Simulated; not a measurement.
# Ba2MnMoO6: where the electrons are, part 3 of 4

For Ba2MnMoO6 at its listed geometry, this session asks how the density differs from that of free atoms, which states sit where, where a hole goes, how charge passes between sublattices and how compression changes the bonding charge.

DFT PBE+U, scalar-relativistic, plane waves, PAW.

**5. Removing 1 electron a cell**

A uniform background keeps the cell neutral, and the atoms stay fixed.

input.yaml reads:

```yaml
crystal:
  lattice:
    - [0.0, 4.09083, 4.09083]
    - [4.09083, 0.0, 4.09083]
    - [4.09083, 4.09083, 0.0]
  atoms:
    - { symbol: Ba, position: [0.25, 0.25, 0.25] }
    - { symbol: Ba, position: [0.75, 0.75, 0.75] }
    - { symbol: Mn, position: [0.0, 0.0, 0.0], spin: 4.18 }
    - { symbol: Mo, position: [0.5, 0.5, 0.5], spin: 0.08 }
    - { symbol: O, position: [0.736, 0.264, 0.264], spin: 0.02 }
    - { symbol: O, position: [0.264, 0.736, 0.264], spin: 0.02 }
    - { symbol: O, position: [0.264, 0.736, 0.736], spin: 0.02 }
    - { symbol: O, position: [0.736, 0.264, 0.736], spin: 0.02 }
    - { symbol: O, position: [0.264, 0.264, 0.736], spin: 0.02 }
    - { symbol: O, position: [0.736, 0.736, 0.264], spin: 0.02 }
magnetization:
  spin_polarized: true
total_charge: 1.0
basis:
  ecutwfc: 420
  fft_grid_basis: typed
kpoints:
  mp_grid: { grid: [6, 6, 6] }
hamiltonian:
  xc: pbe
  hubbard:
    sites:
      - { species: Mn, l: d, u_eff: 3.9 }
      - { species: Mo, l: d, u_eff: 4.38 }
  pseudopotentials: { kind: paw }
scf:
  occupations: { method: gaussian, width: 0.05 }
output:
  forces: true
  stress: true
  eigenvalues: true
  bader: true
  write_density: true
  volumetric_format: npy
  populations: true
```

The run is started by

```bash
$ dft run input.yaml --threads 2 --pin off --max-ram 4096MiB --backend cpu --events-out ev --progress --plain --runs-dir out
```

Standard output:

```text
Warning: RAYON_NUM_THREADS=2 ignored (pool sized by the plan → 2); use --threads N
Ba: projections on atomic orbitals take those of the free atom [Kr 4d10] 5s2 5p6 6s2, of charge +0.00 (hamiltonian.pseudopotentials.projection_atoms); the dataset's partial waves leave at most 9.7e-6 of an orbital's norm unspanned inside its sphere
Mn: projections on atomic orbitals take those of the free atom [Ne] 3s2 3p6 3d5 4s2, of charge +0.00 (hamiltonian.pseudopotentials.projection_atoms); the dataset's partial waves leave at most 9.0e-7 of an orbital's norm unspanned inside its sphere
Mo: projections on atomic orbitals take those of the free atom [Ar 3d10] 4s2 4p6 4d5 5s1, of charge +0.00 (hamiltonian.pseudopotentials.projection_atoms); the dataset's partial waves leave at most 6.0e-6 of an orbital's norm unspanned inside its sphere
O: projections on atomic orbitals take those of the free atom [He] 2s2 2p4, of charge +0.00 (hamiltonian.pseudopotentials.projection_atoms); the dataset's partial waves leave at most 1.9e-8 of an orbital's norm unspanned inside its sphere
Engine: dft, aarch64-unknown-linux-gnu
Pseudopotentials: kind: paw
Pseudopotential: Ba, paw, valence charge 10, recommended cutoff 420 eV (normal), Ba.paw
Pseudopotential: Mn, paw, valence charge 15, recommended cutoff 420 eV (normal), Mn.paw
Pseudopotential: Mo, paw, valence charge 14, recommended cutoff 420 eV (normal), Mo.paw
Pseudopotential: O, paw, valence charge 6, recommended cutoff 420 eV (normal), O.paw
Functional definition: PBE
  parameter kappa = 0.804
  parameter beta = 0.06672455060314922
  exchange = pbe_x(kappa = kappa, mu = beta*pi^2/3)
  correlation = pbe_c(beta = beta)
Crystal: 10 atoms, lattice volume = 136.919 Å³
Basis set: ecut = 420 eV, 2685 PW (Γ), exchange–correlation on 80×80×80 points (8 copies of the dense FFT grid, shifted against one another)
Bands: 55, of which v1, the nominal top of the filled ones, is band 42 counted from 1 (41 counted from 0)
Symmetry: 48 space group operations
Space group: Fm-3m (ITA 225), of the structure as read, at distance tolerance 5.2e-5 Å
Magnetic group: BNS 225.116 (UNI 1618), of the structure as read, at distance tolerance 5.2e-5 Å
k-points: 16 of 216
Non-local potential: Ba, projectors of the file, l = 0: 3, l = 1: 2, l = 2: 2, l = 3: 2
Non-local potential: Mn, projectors of the file, l = 0: 3, l = 1: 2, l = 2: 3, l = 3: 1
Non-local potential: Mo, projectors of the file, l = 0: 3, l = 1: 2, l = 2: 2, l = 3: 1
Non-local potential: O, projectors of the file, l = 0: 2, l = 1: 2, l = 2: 1
PAW form: soft (Blöchl's): semilocal exchange-correlation on the pseudo side does not see the compensation charge
PAW one-centre angular grid: Ba, 194 points (default); XC on 64 Gauss nodes
PAW one-centre angular grid: Mn, 590 points (default); XC on 64 Gauss nodes
PAW one-centre angular grid: Mo, 590 points (default); XC on 64 Gauss nodes
PAW one-centre angular grid: O, 110 points (default); XC on 64 Gauss nodes
Initial density: superposition of atomic densities (chi_scale 0.1, normalization cell, long waves kept (reshape's long-wave potential 0.01 eV rms))
Starting moments: Σ|m| = 4.38 μB on 8 of 10 sites
Initial wavefunctions: pseudopotential atomic-orbital guess
Functional: x = pbe(κ = 0.804, μ = 0.2195149727645171), c = pbe(β = 0.06672455060314922)
SCF iter   1: F=—  HF=-24182.999159 eV  |F-HF|=—  |Δ(HF+E_count)|=         —  Δρ=1.57e-1 (↑8.45e-2 ↓1.57e-1)  dr2=1.16e2  dr2_m=2.03e0  M=3.774 μB ∫|m|=3.779 μB  β_m=0.30  ethr=3.10e-3  ⟨swp⟩=10.6  Hψ=8410  notcnv=0  defer=2
preconditioner: auto → Kerker (q_TF=auto, 2.515 Å⁻¹)  [metal: Δε(μ)=0.007 eV  Ē_g=11.967 eV  σ=0.050 eV  W_gap=0.08  n_scr=26 (ndim 8)  ℏωp=25.4 eV  f_vac=0.000  D(μ)=10.92/eV (n_scr^D=136)]
spin=Collinear: Kerker preconditioning applied to the charge; magnetization (m = ρ↑ − ρ↓) channel mixes plain (no charge-response kernel on spin).
SCF iter   2: F=—  HF=-24175.079122 eV  |F-HF|=—  |Δ(HF+E_count)|=    7.92e0  Δρ=5.40e-2 (↑4.19e-2 ↓5.40e-2)  dr2=1.75e1  dr2_m=3.94e-1  M=4.000 μB ∫|m|=4.405 μB  β_m=0.30  ethr=3.10e-3  ⟨swp⟩=4.0  Hψ=4375  notcnv=0  defer=157
SCF iter   3: F=—  HF=-24173.012436 eV  |F-HF|=—  |Δ(HF+E_count)|=    2.07e0  Δρ=3.27e-2 (↑2.76e-2 ↓3.27e-2)  dr2=7.40e0  dr2_m=3.74e-1  M=4.000 μB ∫|m|=4.573 μB  β_m=0.30  ethr=3.10e-3  ⟨swp⟩=3.3  Hψ=3637  notcnv=0  defer=167
SCF iter   4: F=—  HF=-24172.035413 eV  |F-HF|=—  |Δ(HF+E_count)|=   9.77e-1  Δρ=3.03e-2 (↑3.03e-2 ↓1.78e-2)  dr2=1.75e0  dr2_m=3.74e-1  M=4.063 μB ∫|m|=4.707 μB  β_m=0.30  ethr=3.10e-3  ⟨swp⟩=4.0  Hψ=3808  notcnv=0  defer=195
SCF iter   5: F=—  HF=-24172.214520 eV  |F-HF|=—  |Δ(HF+E_count)|=   1.79e-1  Δρ=2.34e-2 (↑1.49e-2 ↓2.34e-2)  dr2=2.37e0  dr2_m=7.38e-2  M=4.000 μB ∫|m|=4.618 μB  β_m=0.30  ethr=2.08e-3  ⟨swp⟩=3.2  Hψ=3330  notcnv=0  defer=195
SCF iter   6: F=—  HF=-24171.918174 eV  |F-HF|=—  |Δ(HF+E_count)|=   2.96e-1  Δρ=1.43e-2 (↑1.43e-2 ↓1.13e-2)  dr2=7.16e-1  dr2_m=1.22e-1  M=4.000 μB ∫|m|=4.756 μB  β_m=1.00  ethr=2.08e-3  ⟨swp⟩=3.6  Hψ=3764  notcnv=0  defer=201
SCF iter   7: F=—  HF=-24171.863279 eV  |F-HF|=—  |Δ(HF+E_count)|=   5.49e-2  Δρ=6.31e-3 (↑6.31e-3 ↓5.64e-3)  dr2=2.86e-1  dr2_m=3.18e-3  M=4.000 μB ∫|m|=4.852 μB  β_m=1.00  ethr=8.52e-4  ⟨swp⟩=4.1  Hψ=3294  notcnv=0  defer=201
SCF iter   8: F=—  HF=-24171.851023 eV  |F-HF|=—  |Δ(HF+E_count)|=   1.23e-2  Δρ=3.05e-3 (↑2.93e-3 ↓3.05e-3)  dr2=7.20e-2  dr2_m=3.54e-4  M=4.000 μB ∫|m|=4.879 μB  β_m=0.30  ethr=3.41e-4  ⟨swp⟩=3.0  Hψ=2931  notcnv=0  defer=195
Mixer restart at iter 8: flushing history
spin-set hold released at iteration 8 (site moments contracting): the magnetisation degrees of freedom join the quasi-Newton model from the next iteration; the mixer history was flushed
SCF iter   9: F=—  HF=-24171.855930 eV  |F-HF|=—  |Δ(HF+E_count)|=   4.91e-3  Δρ=1.71e-3 (↑1.71e-3 ↓1.54e-3)  dr2=1.59e-2  dr2_m=4.53e-4  M=4.000 μB ∫|m|=4.897 μB  β_m=0.52  ethr=8.57e-5  ⟨swp⟩=2.6  Hψ=2700  notcnv=0  defer=195
SCF iter  10: F=—  HF=-24171.869840 eV  |F-HF|=—  |Δ(HF+E_count)|=   1.39e-2  Δρ=6.92e-4 (↑6.22e-4 ↓6.92e-4)  dr2=2.24e-3  dr2_m=2.91e-4  M=4.000 μB ∫|m|=4.929 μB  β_m=0.65  ethr=1.89e-5  ⟨swp⟩=2.8  Hψ=3061  notcnv=0  defer=195
SCF iter  11: F=—  HF=-24171.871668 eV  |F-HF|=—  |Δ(HF+E_count)|=   1.83e-3  Δρ=8.35e-4 (↑8.35e-4 ↓2.34e-4)  dr2=1.34e-3  dr2_m=2.25e-4  M=4.000 μB ∫|m|=4.954 μB  β_m=0.70  ethr=2.66e-6  ⟨swp⟩=2.0  Hψ=2512  notcnv=0  defer=195
SCF iter  12: F=—  HF=-24171.871633 eV  |F-HF|=—  |Δ(HF+E_count)|=   3.47e-5  Δρ=2.82e-4 (↑2.82e-4 ↓2.69e-4)  dr2=3.89e-4  dr2_m=3.27e-5  M=4.000 μB ∫|m|=4.965 μB  β_m=0.68  ethr=1.59e-6  ⟨swp⟩=2.0  Hψ=3041  notcnv=0  defer=195
SCF iter  13: F=—  HF=-24171.871624 eV  |F-HF|=—  |Δ(HF+E_count)|=   9.01e-6  Δρ=1.62e-4 (↑8.53e-5 ↓1.62e-4)  dr2=6.97e-5  dr2_m=1.17e-5  M=4.000 μB ∫|m|=4.972 μB  β_m=0.84  ethr=4.63e-7  ⟨swp⟩=2.0  Hψ=2343  notcnv=0  defer=195
SCF iter  14: F=—  HF=-24171.871639 eV  |F-HF|=—  |Δ(HF+E_count)|=   1.47e-5  Δρ=4.75e-5 (↑4.75e-5 ↓2.65e-5)  dr2=5.17e-6  dr2_m=1.01e-6  M=4.000 μB ∫|m|=4.979 μB  β_m=0.92  ethr=8.30e-8  ⟨swp⟩=2.0  Hψ=2885  notcnv=0  defer=195
SCF iter  15: F=—  HF=-24171.871641 eV  |F-HF|=—  |Δ(HF+E_count)|=   2.28e-6  Δρ=1.39e-5 (↑7.27e-6 ↓1.39e-5)  dr2=4.30e-7  dr2_m=9.75e-8  M=4.000 μB ∫|m|=4.982 μB  β_m=0.96  ethr=6.16e-9  ⟨swp⟩=2.0  Hψ=2698  notcnv=0  defer=195
SCF iter  16: F=-24171.871641 eV  HF=-24171.871641 eV  |F-HF|=1.10e-8  |Δ(HF+E_count)|=   2.70e-7  Δρ=5.86e-6 (↑5.86e-6 ↓3.10e-6)  dr2=4.19e-8  dr2_m=1.47e-8  M=4.000 μB ∫|m|=4.982 μB  ethr=1.19e-10  ⟨swp⟩=17.7  Hψ=11947  notcnv=0
SCF 1 converged in 16 iterations: F = -24171.871641 eV  dr2 = 4.19e-8
Symmetry: 12 space group operations
k-points: 32 of 216
Initial density: read from a saved state, or passed on in memory by an earlier SCF of this step, an earlier step, the calling program or the single point that the run made first
Starting moments: Σ|m| = 4.38 μB on 8 of 10 sites; this step starts from the density that it was given
SCF iter   1: F=—  HF=-24170.166443 eV  |F-HF|=—  |Δ(HF+E_count)|=         —  Δρ=8.31e-3 (↑8.31e-3 ↓7.89e-3)  dr2=1.56e-1  dr2_m=5.28e-4  M=4.000 μB ∫|m|=4.943 μB  ethr=1.19e-6  ⟨swp⟩=2.0  Hψ=26892  notcnv=0
preconditioner: auto → Resta (q_TF=auto, 2.515 Å⁻¹)  ε∞=5.0  [insulator: Δε(μ)=0.118 eV  Ē_g=13.099 eV  σ=0.050 eV  W_gap=0.56  n_scr=26 (ndim 8)  ℏωp=26.2 eV  f_vac=0.002  D(μ)=1.53/eV (n_scr^D=8)  ε∞_Penn≈5.0]
spin=Collinear: Resta preconditioning applied to the charge; magnetization (m = ρ↑ − ρ↓) channel mixes plain (no charge-response kernel on spin).
SCF iter   2: F=—  HF=-24171.873310 eV  |F-HF|=—  |Δ(HF+E_count)|=         —  Δρ=1.81e-3 (↑1.81e-3 ↓9.54e-4)  dr2=1.20e-2  dr2_m=4.31e-4  M=4.000 μB ∫|m|=4.963 μB  ethr=1.19e-6  ⟨swp⟩=1.5  Hψ=14354  notcnv=0
SCF iter   3: F=—  HF=-24171.871874 eV  |F-HF|=—  |Δ(HF+E_count)|=   1.44e-3  Δρ=6.28e-4 (↑4.50e-4 ↓6.28e-4)  dr2=1.53e-3  dr2_m=3.18e-5  M=4.000 μB ∫|m|=4.967 μB  ethr=1.19e-6  ⟨swp⟩=1.1  Hψ=9661  notcnv=0
SCF iter   4: F=—  HF=-24171.871643 eV  |F-HF|=—  |Δ(HF+E_count)|=   2.31e-4  Δρ=4.53e-5 (↑2.34e-5 ↓4.53e-5)  dr2=8.66e-6  dr2_m=2.15e-7  M=4.000 μB ∫|m|=4.981 μB  ethr=1.19e-6  ⟨swp⟩=1.0  Hψ=7296  notcnv=0
SCF iter   5: F=-24171.871641 eV  HF=-24171.871641 eV  |F-HF|=1.48e-8  |Δ(HF+E_count)|=   1.12e-6  Δρ=1.92e-6 (↑1.92e-6 ↓1.47e-6)  dr2=1.84e-8  dr2_m=9.81e-10  M=4.000 μB ∫|m|=4.983 μB  ethr=1.19e-10  ⟨swp⟩=2.5  Hψ=10024  notcnv=0
SCF iter   6: F=-24171.871641 eV  HF=-24171.871641 eV  |F-HF|=1.53e-8  |Δ(HF+E_count)|=  1.24e-10  Δρ=1.95e-6 (↑1.95e-6 ↓1.49e-6)  dr2=1.90e-8  dr2_m=9.97e-10  M=4.000 μB ∫|m|=4.983 μB  ethr=2.19e-11  ⟨swp⟩=2.2  Hψ=12327  notcnv=0
SCF 2 converged in 6 iterations: F = -24171.871641 eV  dr2 = 1.90e-8
an SCF from another whole filling of 1 corrected shell (2 electrons), with 36 of the crystal's symmetry operations given up (32 k-points in place of 16), reached no lower state that the run goes on to. This is no proof of a minimum. Whole fillings of corrected shells: 1 of 1 tried, 0 with no close
SCF converged after 16 iterations
Magnetization: 4.0000 μB (44.0000 up, 40.0000 down)
Absolute magnetization: 4.9847 μB (∫|ρ↑−ρ↓|, with the PAW one-centre terms)
Spin contamination: 0.3762 ħ² per cell (⟨S²⟩ above its minimum at these occupations)
Per-site moments (μB) at R_I (Å): [(0.0007653455874278142, 1.1941547416561136), (0.0007653455874278791, 1.1941547416561136), (3.8868403079068603, 0.890982774), (0.07051492071413468, 0.7964846010000001), (-0.075454823260423, 0.7964846010000001), (-0.07545482326042315, 0.7964846010000001), (-0.0754548232604232, 0.7964846010000003), (-0.07545482326042326, 0.7964846010000003), (-0.07545482326042305, 0.7964846010000001), (-0.07545482326042323, 0.7964846010000003)]
Free energy (F): -24171.871641 eV
Harris-Foulkes:  -24171.871641 eV  (|F-HF|=1.10e-8)
Internal energy: -24171.869725 eV  (E = F + TS)
E sigma→0 (E₀):  -24171.870683 eV
Entropy (-TS):   -0.001916 eV (-0.192 meV/atom)
Fermi energy:    10.022903 eV
--- Per-component energies (eV) ---
  E_band       = -457.465414
  E_kinetic    = 2105.000465
  E_local      = -6129.713303  (includes V_loc(G=0)·N_el)
  E_nonlocal   = 783.625328
  E_hartree    = 2355.914583
  E_xc         = -1066.565269
  E_vxc        = -1198.171588  (∫ρ·V_xc dr)
  E_hubbard    = 6.443337  (on-site DFT+U / exact-exchange correction)
  E_vhub       = -5.654972  (the Hubbard potential's part of the band-sum identity)
  E_paw        = -15898.439864  (= ΣΔE_a)
  E_vpaw       = -724.403777  (= ΣTr[D̂ρ^β])
  E_aug_tail   = 0.014253  (compensation charges beyond the density's cutoff)
  E_ewald      = -6328.149255
  E_smearing   = -0.001916  (= −TS)
  E_closure    = -0.000000  (closes the sum)
  E_deformation_potential = 20.344222  (in the stress; not in F)
  Σ components = -24171.871641   (vs F -24171.871641, Δ=0.00e0)
--- Forces (eV/Å), atoms counted from 1 ---
  atom   1  Ba     0.00000000     0.00000000     0.00000000
  atom   2  Ba    -0.00000000    -0.00000000     0.00000000
  atom   3  Mn     0.00000000    -0.00000000     0.00000000
  atom   4  Mo     0.00000000    -0.00000000    -0.00000000
  atom   5  O     -0.55515591     0.00000000     0.00000000
  atom   6  O     -0.00000000    -0.55515591    -0.00000000
  atom   7  O      0.55515591    -0.00000000     0.00000000
  atom   8  O      0.00000000     0.55515591    -0.00000000
  atom   9  O     -0.00000000     0.00000000    -0.55515591
  atom  10  O      0.00000000    -0.00000000     0.55515591
  max |Σ_I F_I| component: 2.22e-16 eV/Å
--- Stress (GPa, compression-positive) ---
        5.758790      -0.000000      -0.000000
        0.000000       5.758790       0.000000
       -0.000000      -0.000000       5.758790
  P = ⅓ Tr σ = 5.7588 GPa (57.588 kbar)
--- Band table (eV; the first three rows and the last of 32) ---
  k-point 0 ↑: bands = ["-71.1302", "-52.2615", "-39.8202", "-39.8202", "-39.8202", "-26.3329", "-26.3329", "-26.3329", "-14.5180", "-14.3183", "-7.0729", "-6.5574", "-6.5574", "-6.0537", "-6.0537", "-6.0537", "-0.3300", "-0.3300", "-0.3300", "0.2960", "0.2960", "0.2960", "4.5606", "4.5606", "4.9912", "5.8002", "5.8002", "5.8002", "7.1809", "7.1809", "7.1809", "7.4814", "7.4814", "7.4814", "8.7403", "8.7403", "8.7831", "8.7831", "8.7831", "9.4801", "9.4801", "9.4801", "9.8500", "9.8500", "9.8500", "12.7222", "12.7222", "12.7222", "15.4004", "15.4004", "16.2973", "16.6295", "16.6295", "16.6295", "17.8173"]
  k-point 1 ↑: bands = ["-71.1302", "-52.2615", "-39.8202", "-39.8202", "-39.8202", "-26.3330", "-26.3330", "-26.3330", "-14.5007", "-14.3285", "-7.0716", "-6.5664", "-6.5664", "-6.1493", "-6.0565", "-6.0565", "-0.2529", "-0.2529", "-0.1356", "0.2932", "0.2932", "0.3855", "4.6770", "4.6770", "5.1660", "5.7091", "5.7973", "5.7973", "6.9350", "7.0001", "7.0001", "7.0882", "7.0882", "7.3451", "8.7273", "8.7273", "8.8243", "8.8243", "8.8385", "9.1911", "9.6711", "9.6711", "9.7813", "9.8814", "9.8814", "12.6829", "12.7272", "12.7272", "15.7302", "15.7302", "16.6891", "16.7766", "16.7766", "16.9191", "17.7841"]
  k-point 2 ↑: bands = ["-71.1302", "-52.2615", "-39.8202", "-39.8201", "-39.8201", "-26.3333", "-26.3331", "-26.3331", "-14.4567", "-14.3580", "-7.0563", "-6.5842", "-6.5842", "-6.3459", "-6.0621", "-6.0621", "-0.0655", "-0.0655", "0.2581", "0.2581", "0.2907", "0.5648", "5.0112", "5.0112", "5.4386", "5.7269", "5.7964", "5.7964", "6.2981", "6.3369", "6.3369", "6.6962", "6.6962", "7.0624", "8.6582", "8.6582", "8.6903", "8.9484", "8.9484", "8.9831", "9.4316", "9.4316", "9.6110", "10.4227", "10.4227", "12.5985", "12.7129", "12.7129", "16.5334", "16.5334", "16.8356", "16.8356", "17.2632", "17.6153", "17.9272"]
  k-point 15 ↓: bands = ["-66.4179", "-52.1773", "-35.2023", "-35.2023", "-35.2022", "-26.2417", "-26.2415", "-26.2414", "-14.4121", "-14.3784", "-7.2220", "-6.9227", "-6.6345", "-6.2504", "-6.2444", "-6.1711", "0.2626", "0.2837", "0.3742", "0.4407", "0.4748", "0.5678", "4.6006", "5.3473", "5.8437", "6.1595", "6.2243", "6.4792", "7.1592", "7.2267", "7.5614", "8.1063", "8.3119", "8.6011", "8.6530", "8.7061", "8.7118", "8.7731", "9.1450", "9.6010", "12.3539", "12.9230", "13.1658", "14.4339", "14.4955", "14.5375", "14.5604", "14.6267", "16.1674", "17.3387", "17.7079", "17.8856", "18.0069", "18.1362", "18.5511"]
Occupation matrices written to <dir>
--- Löwdin populations: 10 sites ---
  site symbol       q [e]    m [muB]
     0     Ba      8.2074     0.0020
     1     Ba      8.2074     0.0020
     2     Mn     13.5343     4.3203
     3     Mo     12.3782     0.1346
     4      O      6.8286    -0.0828
     5      O      6.8286    -0.0828
     6      O      6.8286    -0.0828
     7      O      6.8286    -0.0828
     8      O      6.8286    -0.0828
     9      O      6.8286    -0.0828
  spilling = 0.008348 (of n_electrons = 84.000000)
--- Bader charges: 10 sites ---
  site symbol  charge [e]  shift [e]    m [muB]
     0     Ba      1.6227     0.0000     0.0044
     1     Ba      1.6227     0.0000     0.0044
     2     Mn      1.7412     0.0005     4.2313
     3     Mo      2.7954     0.0056     0.1100
     4      O     -1.1303     0.0010    -0.0584
     5      O     -1.1303     0.0010    -0.0584
     6      O     -1.1303     0.0010    -0.0584
     7      O     -1.1303     0.0010    -0.0584
     8      O     -1.1303     0.0010    -0.0584
     9      O     -1.1303     0.0010    -0.0584
  estimated error of the sums over rays = 3.3e-4 e
```

Run time: 3.9 min. Hardware: 2 threads of Arm Neoverse N1, shared host; peak memory 1.5 GiB.

Change of density for each electron removed.

Density after less before, for each carrier, in a lattice plane of the grid's cell (edges 5.79 and 5.79 Å, at 0.250 of the third edge), which holds Ba and O.

Values in 10⁻³ per Å³, 12 rows by 12 columns:
```
  -3.52   -4.54  -10.30   -7.23   -5.20   -3.82   -4.99   -7.44   -9.92   -4.80   -3.70   -6.09
  -3.52   -5.81  -47.84    8.08   -4.76   -5.91   -5.70   -5.69    7.02  -57.17   -6.50   -3.70
  -3.27   -4.80  -57.17 -111.21    0.90  -11.61   -5.92  -11.61    0.90 -111.21  -57.17   -4.80
  -4.19   -4.26  -10.61    8.08   -2.59  -21   -7.51   -7.56  -22.04    0.90    7.02   -9.92
  -4.67   -3.09   -4.77   -7.23   -5.90  -11.51   -7.51   -4.10   -7.56  -11.61   -5.69   -7.44
  -4.02   -2.28   -2.28   -4.02   -4.99   -5.70   -5.92   -7.51   -7.51   -5.92   -5.70   -4.99
  -2.77   -4.18   -5.26   -4.29   -2.93   -3.75   -5.70  -11.51  -21  -11.61   -5.91   -3.82
  -2.77   -5.60   -6.39   -6.18   -5.50   -2.93   -4.99   -5.90   -2.59    0.90   -4.76   -5.20
  -4.02   -4.29   -6.18   -0.89   -6.18   -4.29   -4.02   -7.23    8.08 -111.21    8.08   -7.23
  -4.67   -2.40   -5.17   -6.18   -6.39   -5.26   -2.28   -4.77  -10.61  -57.17  -47.84  -10.30
  -4.19   -3.03   -2.40   -4.29   -5.60   -4.18   -2.28   -3.09   -4.26   -4.80   -5.81   -4.54
  -3.27   -4.19   -4.67   -4.02   -2.77   -2.77   -4.02   -4.67   -4.19   -3.27   -3.52   -3.52
```
Columns run along the first of these edges and rows up along the second, over one cell in 12 and 12 even steps from the bottom left corner. Atoms in the plane (fractional): Ba at (0.25, 0.25), O at (0.74, 0.26), O at (0.74, 0.74), O at (0.26, 0.74).

**Where does the doped charge go?**

In space (atomic cells sized by Bader volumes, not orbital character) the change of density that the hole brings, screening included, divides as O about 60 %, Mn about 20 %, Ba about 15 % and Mo little; this need not match the band edge's orbital character.
Outside the cores it is densest at the edge of the O core regions.
There is almost no counter-flow of charge.
The cell's moment goes from 5.00 to 4.00 μB.

**6. The crystal without its Ba atoms**

The atoms left keep their places in the same cell.

input.yaml reads:

```yaml
crystal:
  lattice:
    - [0.0, 4.09083, 4.09083]
    - [4.09083, 0.0, 4.09083]
    - [4.09083, 4.09083, 0.0]
  atoms:
    - { symbol: Mn, position: [0.0, 0.0, 0.0], spin: 4.18 }
    - { symbol: Mo, position: [0.5, 0.5, 0.5], spin: 0.08 }
    - { symbol: O, position: [0.736, 0.264, 0.264], spin: 1.0 }
    - { symbol: O, position: [0.264, 0.736, 0.264], spin: 1.0 }
    - { symbol: O, position: [0.264, 0.736, 0.736], spin: 1.0 }
    - { symbol: O, position: [0.736, 0.264, 0.736], spin: 1.0 }
    - { symbol: O, position: [0.264, 0.264, 0.736], spin: 1.0 }
    - { symbol: O, position: [0.736, 0.736, 0.264], spin: 1.0 }
magnetization:
  spin_polarized: true
basis:
  ecutwfc: 420
  fft_grid_basis: typed
kpoints:
  mp_grid: { grid: [6, 6, 6] }
hamiltonian:
  xc: pbe
  hubbard:
    sites:
      - { species: Mn, l: d, u_eff: 3.9 }
      - { species: Mo, l: d, u_eff: 4.38 }
  pseudopotentials: { kind: paw }
scf:
  occupations: { method: gaussian, width: 0.1 }
output:
  forces: true
  stress: true
  eigenvalues: true
  bader: true
  write_density: true
  volumetric_format: npy
  populations: true
```

The run is started by

```bash
$ dft run input.yaml --threads 2 --pin off --max-ram 4096MiB --backend cpu --events-out ev --progress --plain --runs-dir out
```

Standard output, cut to the lines that bear on the results:

```text
Warning: RAYON_NUM_THREADS=2 ignored (pool sized by the plan → 2); use --threads N
Mn: projections on atomic orbitals take those of the free atom [Ne] 3s2 3p6 3d5 4s2, of charge +0.00 (hamiltonian.pseudopotentials.projection_atoms); the dataset's partial waves leave at most 9.0e-7 of an orbital's norm unspanned inside its sphere
[...]
  spilling = 0.004371 (of n_electrons = 65.000000)
--- Bader charges: 8 sites ---
  site symbol  charge [e]  shift [e]    m [muB]
     0     Mn      1.7959     0.0006     4.1912
     1     Mo      2.7853     0.0057    -0.3745
     2      O     -0.7635     0.0010     0.5360
     3      O     -0.7635     0.0010     0.5360
     4      O     -0.7635     0.0010     0.5360
     5      O     -0.7635     0.0010     0.5360
     6      O     -0.7635     0.0010     0.5360
     7      O     -0.7635     0.0010     0.5360
  estimated error of the sums over rays = 1.2e-4 e
```

Wall time 2.9 min (2 threads of Arm Neoverse N1, shared host); peak memory 1.2 GiB.

(Continued in part 4 of 4.)
